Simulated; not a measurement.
# AgB2: energies, forces and stress near the listed structure

Aim: see how energy, forces, stress and gap of AgB2 answer to further strains and shifts, distortions that keep the symmetry, other functionals. Nothing is relaxed unless a step says so.

Computed with an electronic-structure code (DFT PBEsol, scalar-relativistic, plane waves, PAW, unless a step's input says otherwise).

1 further run of the same task is left out (set aside as unsound or not needed).

### Step 1. The starting structure

Symmetry: P6/mmm, No. 191, hexagonal system. The conventional cell has a = 3.000 Å, b = 3.000 Å, c = 3.240 Å, α = 90.00°, β = 90.00°, γ = 120.00°. Ag (site symmetry 6/mmm) is surrounded by 12 B at 2.37 Å. B (site symmetry -6m2) has 3 B at 1.73 Å and 6 Ag at 2.37 Å as nearest neighbours.

Structure file:

```xyz
3
Lattice="3.0000 0.0000 0.0000 -1.5000 2.5981 0.0000 0.0000 0.0000 3.2400" Properties=species:S:1:pos:R:3 pbc="T T T"
Ag    1.5000    2.5981    3.2400
B     0.0000    1.7321    1.6200
B     1.5000    0.8660    1.6200
```

The structure comes from the Crystallography Open Database.

### Step 2. A change within a subgroup

Against the listed cell: strain xx, yy, zz, yz, xz, xy = +1.0, +0.7, -0.8, -2.3, +4.0, -0.3 %; atoms moved by 0.03 Å root mean square, at most 0.04 Å.

The input, input.yaml:

```yaml
crystal:
  lattice:
    - [3.0309016574, -0.0090300049, 0.1200000656]
    - [-1.5232710424, 2.620311524, -0.1199896453]
    - [0.1296, -0.0748116, 3.215376]
  atoms:
    - { symbol: Ag, position: [0.006032352, -0.006032352, 0.0049833124] }
    - { symbol: B, position: [0.3272207259, 0.6727792741, 0.4936198851] }
    - { symbol: B, position: [0.6667469221, 0.3332530779, 0.5013968026] }
basis:
  ecutwfc: 420
kpoints:
  mp_grid: { grid: [14, 14, 12] }
hamiltonian:
  xc: pbesol
scf:
  occupations: { method: gaussian, width: 0.1 }
output:
  forces: true
  stress: true
  eigenvalues: true
```

Run with:

```bash
> dft run input.yaml --threads 1 --pin off --max-ram 1331MiB --backend cpu --events-out ev --progress --plain --runs-dir out
```

The log of the run, cut to the lines that bear on the results:

```text
Warning: 1 symmetry operations that the atoms keep within the bar at which the run's group was sought (crystal.symmetry.tolerance 1.0e-5, or twice it) were not taken beside the 1 unitary ones that the detection took (of a slab, those that keep its plane). If the more symmetric cell is [...]
Warning: RAYON_NUM_THREADS=1 ignored (pool sized by the plan → 1); use --threads N
[...]
Pseudopotentials: kind: paw
Pseudopotential: Ag, paw, valence charge 19, recommended cutoff 420 eV (normal), Ag.paw
Pseudopotential: B, paw, valence charge 3, recommended cutoff 420 eV (normal), B.paw
Functional definition: PBEsol
[...]
Crystal: 3 atoms, lattice volume = 25.438 Å³
Basis set: ecut = 420 eV, 491 PW (Γ), exchange–correlation on 48×48×48 points (8 copies of the dense FFT grid, shifted against one another)
Bands: 17, of which v1, the nominal top of the filled ones, is band 13 counted from 1 (12 counted from 0)
Symmetry: 1 space group operations
Space group: P1 (ITA 1), of the structure as read, at distance tolerance 2.9e-5 Å
k-points: 1180 of 2352 (time reversal used)
[...]
SCF iter   1: F=—  HF=-7824.977054 eV  |F-HF|=—  |Δ(HF+E_count)|=         —  Δρ=8.80e-3  dr2=1.48e-2  ethr=1.77e-3  ⟨swp⟩=4.1  Hψ=84901  notcnv=0
[...]
SCF iter   6: F=-7824.972091 eV  HF=-7824.972091 eV  |F-HF|=3.90e-9  |Δ(HF+E_count)|=   2.57e-9  Δρ=4.90e-6  dr2=5.87e-9  ethr=4.00e-10  ⟨swp⟩=5.0  Hψ=67734  notcnv=0
[...]
SCF converged after 6 iterations
Free energy (F): -7824.972091 eV
[...]
E sigma→0 (E₀):  -7824.968455 eV
Entropy (-TS):   -0.007272 eV (-2.424 meV/atom)
Fermi energy:    18.393383 eV
[...]
--- Forces (eV/Å), atoms counted from 1 ---
  atom   1  Ag    -0.05662079     0.03269751    -0.25491974
  atom   2  B      0.33854846    -0.19554005     0.29553517
  atom   3  B     -0.28192745     0.16284245    -0.04079536
[...]
--- Stress (GPa, compression-positive) ---
       33.053625       1.279502      -1.725816
        1.279502      34.532138       0.996277
       -1.725818       0.996278      67.537107
  P = ⅓ Tr σ = 45.0410 GPa (450.410 kbar)
--- Band table (eV; the first three rows and the last of 1180) ---
  k-point 0: bands = ["-74.7005", "-38.2704", "-38.2150", "-38.1326", "3.9540", "11.1685", "11.6165", "11.6232", "13.1403", "13.2009", "15.3175", "19.2800", "19.6111", "23.3865", "24.0365", "24.2888", "25.2204"]
[...]
```

It took 32 s on 1 thread of an x86-64 CPU, shared host; peak memory 0.93 GiB.

### Step 3. Functional and cell changed: r2SCAN

What differs from the listed cell: strain xx, yy, zz, yz, xz, xy = -3.8, -3.8, -3.8, +0.0, +0.0, +0.0 %.

The input, input.yaml:

```yaml
crystal:
  lattice:
    - [2.8873515789, 0.0, 0.0]
    - [-1.4436757895, 2.500519817, 0.0]
    - [0.0, 0.0, 3.118338]
  atoms:
    - { symbol: Ag, position: [0.0, 0.0, 0.0] }
    - { symbol: B, position: [0.3333333333, 0.6666666667, 0.5] }
    - { symbol: B, position: [0.6666666667, 0.3333333333, 0.5] }
basis:
  ecutwfc: 500
kpoints:
  mp_grid: { grid: [18, 18, 14] }
hamiltonian:
  xc: r2scan
scf:
  occupations: { method: gaussian, width: 0.1 }
output:
  forces: true
  stress: true
  eigenvalues: true
```

Run with:

```bash
> dft run input.yaml --threads 1 --pin off --max-ram 1331MiB --backend cpu --events-out ev --progress --plain --runs-dir out
```

The log of the run, cut to the lines that bear on the results:

```text
Warning: RAYON_NUM_THREADS=1 ignored (pool sized by the plan → 1); use --threads N
[...]
[... 1 set-up line as earlier in the session ...]
Pseudopotential: Ag, paw, valence charge 19, recommended cutoff 500 eV (meta_gga), Ag.paw
Pseudopotential: B, paw, valence charge 3, recommended cutoff 500 eV (meta_gga), B.paw
Functional definition: r2SCAN
[...]
Crystal: 3 atoms, lattice volume = 22.514 Å³
Basis set: ecut = 500 eV, 563 PW (Γ), exchange–correlation on 96×96×96 points (64 copies of the dense FFT grid, shifted against one another)
Bands: 17, of which v1, the nominal top of the filled ones, is band 13 counted from 1 (12 counted from 0)
Symmetry: 24 space group operations
Space group: P6/mmm (ITA 191), of the structure as read, at distance tolerance 2.8e-5 Å
k-points: 296 of 4536
[...]
SCF iter   1: F=—  HF=-7912.769751 eV  |F-HF|=—  |Δ(HF+E_count)|=         —  Δρ=1.29e-2  dr2=3.55e-2  dr2_τ=3.61e-1  ethr=1.77e-3  ⟨swp⟩=4.8  Hψ=22077  notcnv=0
[...]
SCF iter   6: F=-7912.837078 eV  HF=-7912.837078 eV  |F-HF|=6.54e-8  |Δ(HF+E_count)|=   3.00e-7  Δρ=2.16e-5  dr2=4.93e-8  dr2_τ=3.18e-9  ethr=4.00e-10  ⟨swp⟩=4.4  Hψ=22657  notcnv=0
[...]
SCF converged after 6 iterations
Free energy (F): -7912.837078 eV
[...]
E sigma→0 (E₀):  -7912.834786 eV
Entropy (-TS):   -0.004585 eV (-1.528 meV/atom)
Fermi energy:    21.323276 eV
[...]
--- Forces (eV/Å), atoms counted from 1 ---
  atom   1  Ag    -0.00000000    -0.00000000     0.00000000
  atom   2  B      0.00000000     0.00000000    -0.00000000
  atom   3  B     -0.00000000    -0.00000000     0.00000000
[...]
--- Stress (GPa, compression-positive) ---
       94.173599       0.000000       0.000000
        0.000000      94.173599       0.000000
        0.000000       0.000000     130.919225
  P = ⅓ Tr σ = 106.4221 GPa (1064.221 kbar)
--- Band table (eV; the first three rows and the last of 296) ---
  k-point 0: bands = ["-74.9858", "-37.6029", "-37.6029", "-37.5893", "4.9473", "12.9158", "13.5111", "13.5111", "15.4820", "15.4820", "17.4106", "22.5111", "22.5111", "27.3395", "27.3395", "28.2873", "29.4418"]
[...]
```

Wall time 8.7 s (1 thread of an x86-64 CPU, shared host); peak memory 0.6 GiB.

### Step 4. A distortion that keeps the symmetry

What differs from the listed cell: strain xx, yy, zz, yz, xz, xy = +2.9, +2.9, -3.1, +0.0, +0.0, +0.0 %.

Edit input.yaml of step 3 so:

```diff
@@ -2,5 +2,5 @@
   lattice:
-    - [2.8873515789, 0.0, 0.0]
-    - [-1.4436757895, 2.500519817, 0.0]
-    - [0.0, 0.0, 3.118338]
+    - [3.0855316873, 0.0, 0.0]
+    - [-1.5427658437, 2.6721488254, 0.0]
+    - [0.0, 0.0, 3.1379724]
   atoms:
@@ -10,3 +10,3 @@
 basis:
-  ecutwfc: 500
+  ecutwfc: 420
 kpoints:
@@ -14,3 +14,3 @@
 hamiltonian:
-  xc: r2scan
+  xc: pbesol
 scf:
```

Run with:

```bash
> dft run input.yaml --threads 1 --pin off --max-ram 1331MiB --backend cpu --events-out ev --progress --plain --runs-dir out
```

The log of the run, cut to the lines that bear on the results:

```text
Warning: RAYON_NUM_THREADS=1 ignored (pool sized by the plan → 1); use --threads N
[...]
[... 4 set-up lines as earlier in the session ...]
[...]
Crystal: 3 atoms, lattice volume = 25.873 Å³
Basis set: ecut = 420 eV, 527 PW (Γ), exchange–correlation on 48×48×48 points (8 copies of the dense FFT grid, shifted against one another)
Bands: 17, of which v1, the nominal top of the filled ones, is band 13 counted from 1 (12 counted from 0)
[... 1 set-up line as earlier in the session ...]
Space group: P6/mmm (ITA 191), of the structure as read, at distance tolerance 3.0e-5 Å
k-points: 296 of 4536
[...]
SCF iter   1: F=—  HF=-7824.945100 eV  |F-HF|=—  |Δ(HF+E_count)|=         —  Δρ=9.20e-3  dr2=1.81e-2  ethr=1.77e-3  ⟨swp⟩=4.1  Hψ=21103  notcnv=0
[...]
SCF iter   6: F=-7824.940088 eV  HF=-7824.940088 eV  |F-HF|=3.82e-11  |Δ(HF+E_count)|=   1.26e-9  Δρ=4.79e-7  dr2=5.46e-11  ethr=2.28e-11  ⟨swp⟩=2.3  Hψ=17016  notcnv=0
[...]
SCF converged after 6 iterations
Free energy (F): -7824.940088 eV
[...]
E sigma→0 (E₀):  -7824.937499 eV
Entropy (-TS):   -0.005177 eV (-1.726 meV/atom)
Fermi energy:    18.065351 eV
[...]
--- Forces (eV/Å), atoms counted from 1 ---
  atom   1  Ag    -0.00000000    -0.00000000     0.00000000
  atom   2  B     -0.00000000     0.00000000    -0.00000000
  atom   3  B      0.00000000    -0.00000000     0.00000000
[...]
--- Stress (GPa, compression-positive) ---
       24.366539      -0.000000       0.000000
       -0.000000      24.366539       0.000000
        0.000000       0.000000      63.276422
  P = ⅓ Tr σ = 37.3365 GPa (373.365 kbar)
--- Band table (eV; the first three rows and the last of 296) ---
  k-point 0: bands = ["-74.9537", "-38.4815", "-38.4815", "-38.4243", "3.7822", "10.9691", "11.3015", "11.3015", "12.9451", "12.9451", "15.5368", "19.0948", "19.0948", "22.8844", "22.8844", "24.0241", "24.4786"]
[...]
```

It took 6.5 s on 1 thread of an x86-64 CPU, shared host; peak memory 0.53 GiB.

### Step 5. Changed: dr2_threshold 1.0e-09

Edit input.yaml of step 4 so:

```diff
@@ -17,5 +17,6 @@
   occupations: { method: gaussian, width: 0.1 }
+  convergence: { dr2_threshold: 1.0e-09 }
 output:
   forces: true
+  eigenvalues: true
   stress: true
-  eigenvalues: true
```

Run with:

```bash
> dft run input.yaml --threads 1 --pin off --max-ram 1331MiB --backend cpu --events-out ev --progress --plain --runs-dir out
```

The log of the run, cut to the lines that bear on the results:

```text
Warning: output.stress: scf.convergence.dr2_threshold = 1e-9 eV is looser than the 3e-10 eV advised for a printed stress (1e-10 eV for each atom of the cell: 3). What an SCF threshold leaves in a stress goes as its square root, and in the free energy as the threshold itself, and one [...]
Warning: RAYON_NUM_THREADS=1 ignored (pool sized by the plan → 1); use --threads N
[...]
[... 4 set-up lines as earlier in the session ...]
[...]
Crystal: 3 atoms, lattice volume = 25.873 Å³
Basis set: ecut = 420 eV, 527 PW (Γ), exchange–correlation on 48×48×48 points (8 copies of the dense FFT grid, shifted against one another)
Bands: 17, of which v1, the nominal top of the filled ones, is band 13 counted from 1 (12 counted from 0)
[... 2 set-up lines as earlier in the session ...]
k-points: 296 of 4536
[...]
SCF iter   1: F=—  HF=-7824.945100 eV  |F-HF|=—  |Δ(HF+E_count)|=         —  Δρ=9.20e-3  dr2=1.81e-2  ethr=1.77e-3  ⟨swp⟩=4.1  Hψ=21103  notcnv=0
[...]
SCF iter   6: F=-7824.940088 eV  HF=-7824.940088 eV  |F-HF|=4.09e-11  |Δ(HF+E_count)|=   1.25e-9  Δρ=4.80e-7  dr2=5.50e-11  ethr=4.00e-12  ⟨swp⟩=5.0  Hψ=17316  notcnv=0
[...]
SCF converged after 6 iterations
Free energy (F): -7824.940088 eV
[...]
E sigma→0 (E₀):  -7824.937499 eV
Entropy (-TS):   -0.005177 eV (-1.726 meV/atom)
Fermi energy:    18.065351 eV
[...]
--- Forces (eV/Å), atoms counted from 1 ---
  atom   1  Ag    -0.00000000    -0.00000000     0.00000000
  atom   2  B     -0.00000000     0.00000000    -0.00000000
  atom   3  B      0.00000000    -0.00000000     0.00000000
[...]
--- Stress (GPa, compression-positive) ---
       24.366541      -0.000000       0.000000
       -0.000000      24.366541       0.000000
        0.000000       0.000000      63.276424
  P = ⅓ Tr σ = 37.3365 GPa (373.365 kbar)
--- Band table (eV; the first three rows and the last of 296) ---
  k-point 0: bands = ["-74.9537", "-38.4815", "-38.4815", "-38.4243", "3.7822", "10.9691", "11.3015", "11.3015", "12.9451", "12.9451", "15.5368", "19.0948", "19.0948", "22.8844", "22.8844", "24.0241", "24.4786"]
[...]
```

Wall time 4.3 s (1 thread of an x86-64 CPU, shared host); peak memory 0.53 GiB.

```
    run     ending  energy change  pressure (GPa)  gap (eV)  force (eV/Å)  cycles   time
 step 4  converged              0            37.3      0.00          0.00       6  6.5 s
variant  converged   0.0 meV/atom            37.3      0.00          0.00       6  4.3 s
```

Energy and cycle count are those of the reference, so the change (convergence setting) left the result and the number of cycles as they were. Cost: 4.3 s against 6.5 s.

### Step 6. A distortion that keeps the symmetry

What differs from the listed cell: strain xx, yy, zz, yz, xz, xy = -0.3, -0.3, -6.3, +0.0, +0.0, +0.0 %.

Edit input.yaml of step 4 so:

```diff
@@ -2,5 +2,5 @@
   lattice:
-    - [3.0855316873, 0.0, 0.0]
-    - [-1.5427658437, 2.6721488254, 0.0]
-    - [0.0, 0.0, 3.1379724]
+    - [2.9919316361, 0.0, 0.0]
+    - [-1.4959658181, 2.5910888033, 0.0]
+    - [0.0, 0.0, 3.0368844]
   atoms:
@@ -12,3 +12,3 @@
 kpoints:
-  mp_grid: { grid: [18, 18, 14] }
+  mp_grid: { grid: [15, 15, 12] }
 hamiltonian:
```

Run with:

```bash
> dft run input.yaml --threads 1 --pin off --max-ram 1331MiB --backend cpu --events-out ev --progress --plain --runs-dir out
```

The log of the run, cut to the lines that bear on the results:

```text
Warning: RAYON_NUM_THREADS=1 ignored (pool sized by the plan → 1); use --threads N
[...]
[... 4 set-up lines as earlier in the session ...]
[...]
Crystal: 3 atoms, lattice volume = 23.543 Å³
Basis set: ecut = 420 eV, 443 PW (Γ), exchange–correlation on 40×40×48 points (8 copies of the dense FFT grid, shifted against one another)
Bands: 17, of which v1, the nominal top of the filled ones, is band 13 counted from 1 (12 counted from 0)
[... 1 set-up line as earlier in the session ...]
Space group: P6/mmm (ITA 191), of the structure as read, at distance tolerance 2.9e-5 Å
k-points: 189 of 2700
[...]
SCF iter   1: F=—  HF=-7824.134039 eV  |F-HF|=—  |Δ(HF+E_count)|=         —  Δρ=5.77e-3  dr2=5.66e-3  ethr=1.77e-3  ⟨swp⟩=4.1  Hψ=13566  notcnv=0
[...]
SCF iter   6: F=-7824.132462 eV  HF=-7824.132462 eV  |F-HF|=7.00e-11  |Δ(HF+E_count)|=  5.32e-10  Δρ=8.45e-7  dr2=8.16e-11  ethr=5.55e-12  ⟨swp⟩=2.0  Hψ=10164  notcnv=0
[...]
SCF converged after 6 iterations
Free energy (F): -7824.132462 eV
[...]
E sigma→0 (E₀):  -7824.129411 eV
Entropy (-TS):   -0.006101 eV (-2.034 meV/atom)
Fermi energy:    20.386162 eV
[...]
--- Forces (eV/Å), atoms counted from 1 ---
  atom   1  Ag    -0.00000000     0.00000000     0.00000000
  atom   2  B     -0.00000000     0.00000000    -0.00000000
  atom   3  B      0.00000000     0.00000000     0.00000000
[...]
--- Stress (GPa, compression-positive) ---
       61.315623      -0.000000       0.000000
       -0.000000      61.315623       0.000000
        0.000000       0.000000     102.356471
  P = ⅓ Tr σ = 74.9959 GPa (749.959 kbar)
--- Band table (eV; the first three rows and the last of 189) ---
  k-point 0: bands = ["-73.1516", "-36.6765", "-36.6765", "-36.6375", "5.0648", "12.4221", "12.8486", "12.8486", "14.7759", "14.7759", "17.4177", "21.4377", "21.4377", "25.1956", "25.1956", "26.6671", "27.5079"]
[...]
```

Wall time 4.6 s (1 thread of an x86-64 CPU, shared host); peak memory 0.48 GiB.

### Step 7. A further run, with the input changed

Edit input.yaml of step 6 so:

```diff
@@ -16,6 +16,7 @@
 scf:
-  occupations: { method: gaussian, width: 0.1 }
+  occupations: { method: methfessel_paxton, width: 5.0 }
+  max_iter: 50
 output:
   forces: true
+  eigenvalues: true
   stress: true
-  eigenvalues: true
```

Run with:

```bash
> dft run input.yaml --threads 1 --pin off --max-ram 1331MiB --backend cpu --events-out ev --progress --plain --runs-dir out
```

The log of the run, cut to the lines that bear on the results:

```text
Warning: RAYON_NUM_THREADS=1 ignored (pool sized by the plan → 1); use --threads N
band count auto-derived: 26 (N_el = 25.0; filled up to band 13; 17 by the electrons, moments and atoms)
[...]
[... 4 set-up lines as earlier in the session ...]
[...]
Crystal: 3 atoms, lattice volume = 23.543 Å³
Basis set: ecut = 420 eV, 443 PW (Γ), exchange–correlation on 40×40×48 points (8 copies of the dense FFT grid, shifted against one another)
Bands: 26, of which v1, the nominal top of the filled ones, is band 13 counted from 1 (12 counted from 0)
[... 2 set-up lines as earlier in the session ...]
k-points: 189 of 2700
[...]
SCF converged after 7 iterations
Stability not checked: this state was not tested for a lower state beside it, because cold or Methfessel-Paxton smearing, or corrected tetrahedra, fill the levels in a way that the test cannot read (fill_not_monotonic; see scf.lower_state_search)
Free energy (F): -7823.812234 eV
[...]
E sigma→0 (E₀):  -7824.275241 eV
Entropy (-TS):   1.852031 eV (617.344 meV/atom)
Fermi energy:    20.914848 eV
[...]
--- Forces (eV/Å), atoms counted from 1 ---
  atom   1  Ag    -0.00000000     0.00000000     0.00000000
  atom   2  B     -0.00000000     0.00000000    -0.00000000
  atom   3  B      0.00000000    -0.00000000     0.00000000
[...]
--- Stress (GPa, compression-positive) ---
       47.898249      -0.000000       0.000000
       -0.000000      47.898249       0.000000
        0.000000       0.000000      92.361014
  P = ⅓ Tr σ = 62.7192 GPa (627.192 kbar)
--- Band table (eV; the first three rows and the last of 189) ---
[... band rows left out ...]
[...]
```

Run time: 4.5 s. Hardware: 1 thread of an x86-64 CPU, shared host; peak memory 0.5 GiB.

### Step 8. A look at that input

The run converged and reported no error. That alone doesn't make the input a sound one.

The suspect setting: scf.occupations.method is methfessel_paxton; scf.occupations.width is 5.0. The width is far wider than usual, so occupations near the Fermi level are blurred and the entropy term grows.

The way back: set scf.occupations.method to gaussian and scf.occupations.width to 0.1.

```
    run     ending         energy change  pressure (GPa)  gap (eV)  force (eV/Å)  cycles   time
 step 6  converged                     0            75.0      0.00          0.00       6  4.6 s
altered  converged  -48.6 meV/atom (σ→0)            62.7      0.00          0.00       7  4.5 s
```

Changing the smearing moves the energy by -48.6 meV/atom (σ→0 values), and the pressure goes from 75.0 to 62.7 GPa. Cost: 7 SCF cycles against 6.

### Step 9. All points side by side

| step | case | energy (meV/atom) | pressure (GPa) | largest force (eV/Å) | gap on the mesh (eV) |
| --- | --- | --- | --- | --- | --- |
| 2 | a change within a subgroup | +0.0 | 45.0 | 0.49 | 0.00 |
| 3 | functional and cell changed: r2SCAN | n/a | 106.4 | 0.00 | 0.00 |
| 4 | a distortion that keeps the symmetry | +10.3* | 37.3 | 0.00 | 0.00 |
| 6 | a distortion that keeps the symmetry | +279.7* | 75.0 | 0.00 | 0.00 |

Energies are counted from step 2, with the smearing taken to zero; a star marks another k mesh, which can shift energies by itself, so starred rows don't rank against the others. Other atoms or functionals have another zero of energy (n/a). A gap of 0.00 means none on the mesh at this level.

Among the distorted cells of the listed formula and level the largest force, 0.49 eV/Å, acts on B2 in step 2. The distorted cells of the listed formula and level show no gap on the mesh.
